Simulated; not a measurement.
# RbAs4: one candidate of a structure search

Aim: relax a trial structure of RbAs4 and see where it ends.

Program: an electronic-structure code. Level of theory: DFT PBE, scalar-relativistic, plane waves, PAW. These are calculated values, not measurements.

1 further run of the same task is left out (it didn't finish).

## Step 1: The system as given

It takes space group C2/m (No. 12, monoclinic). Conventional cell: a = 5.619 Å, b = 3.359 Å, c = 13.633 Å, α = 90.00°, β = 98.22°, γ = 90.00°. Rb (site symmetry 2/m) has 6 Rb at 3.27 to 3.36 Å and 6 As at 3.44 to 3.63 Å as nearest neighbours. As (site symmetry m) is surrounded by 9 As at 3.21 to 3.36 Å and 3 Rb at 3.44 to 3.63 Å. As (site symmetry m) is surrounded by 12 As at 2.86 to 3.36 Å.

Coordinates:

```cif
data_structure
_symmetry_space_group_name_H-M 'C2/m'
_symmetry_Int_Tables_number 12
_cell_length_a 5.6188
_cell_length_b 3.3595
_cell_length_c 13.6329
_cell_angle_alpha 90.000
_cell_angle_beta 98.224
_cell_angle_gamma 90.000
_cell_volume 254.69
loop_
_atom_site_label
_atom_site_type_symbol
_atom_site_symmetry_multiplicity
_atom_site_Wyckoff_symbol
_atom_site_fract_x
_atom_site_fract_y
_atom_site_fract_z
_atom_site_occupancy
Rb1 Rb 2 a 0.00000 0.00000 0.00000 1
As1 As 4 i 0.37530 0.00000 0.22283 1
As2 As 4 i 0.81011 0.00000 0.41818 1
```

Recipe of the guess: Ce4Sm type (R-3m) distorted into a subgroup (C2/m, No. 12). Its size is a rough estimate.

## Step 2: Probe: one point on a coarse mesh

Contents of input.yaml:

```yaml
crystal:
  lattice:
    - [2.8094086, -1.67974064, 0.0]
    - [2.8094086, 1.67974064, 0.0]
    - [-1.95007731, 0.0, 13.49272177]
  atoms:
    - { symbol: Rb, position: [0.0, 0.0, 0.0] }
    - { symbol: As, position: [0.37529886, 0.37529886, 0.2228321] }
    - { symbol: As, position: [0.81010902, 0.81010902, 0.41817838] }
    - { symbol: As, position: [0.18989098, 0.18989098, 0.58182162] }
    - { symbol: As, position: [0.62470114, 0.62470114, 0.7771679] }
basis:
  ecutwfc: 420
kpoints:
  mp_grid: { grid: [6, 6, 2] }
hamiltonian:
  xc: pbe
scf:
  occupations: { method: gaussian, width: 0.1 }
  lower_state_search: "off"
output:
  forces: true
  stress: true
  eigenvalues: true
```

On the command line:

```console
> dft run input.yaml --threads 1 --pin off --max-ram 2560MiB --backend cpu --events-out ev --progress --plain --runs-dir out
```

Output, cut to the lines that bear on the results:

```text
[...]
SCF converged after 10 iterations
Free energy (F): -22688.932188 eV
[...]
E sigma→0 (E₀):  -22688.919341 eV
Entropy (-TS):   -0.025693 eV (-5.139 meV/atom)
Fermi energy:    8.837548 eV
[...]
--- Forces (eV/Å), atoms counted from 1 ---
  atom   1  Rb     0.00000000     0.00000000     0.00000000
  atom   2  As     0.00856977     0.00000000     0.42103801
  atom   3  As     0.13186462     0.00000000     0.64802903
  atom   4  As    -0.13186462     0.00000000    -0.64802903
  atom   5  As    -0.00856977     0.00000000    -0.42103801
[...]
--- Stress (GPa, compression-positive) ---
       -3.199372       0.000000       0.773344
        0.000000      -1.237677       0.000000
        0.773344       0.000000      -8.037379
  P = ⅓ Tr σ = -4.1581 GPa (-41.581 kbar)
--- Band table (eV; the first three rows and the last of 26) ---
[...]
```

Wall time 6.7 s (1 thread of Arm Neoverse V2, shared host); peak memory 0.41 GiB.

From the probe: pressure -4.2 GPa, largest force 0.66 eV/Å, gap on this mesh none (metal). A guess like this is first relaxed loosely on the coarse mesh.

(Part 1 of 3 ends here.)
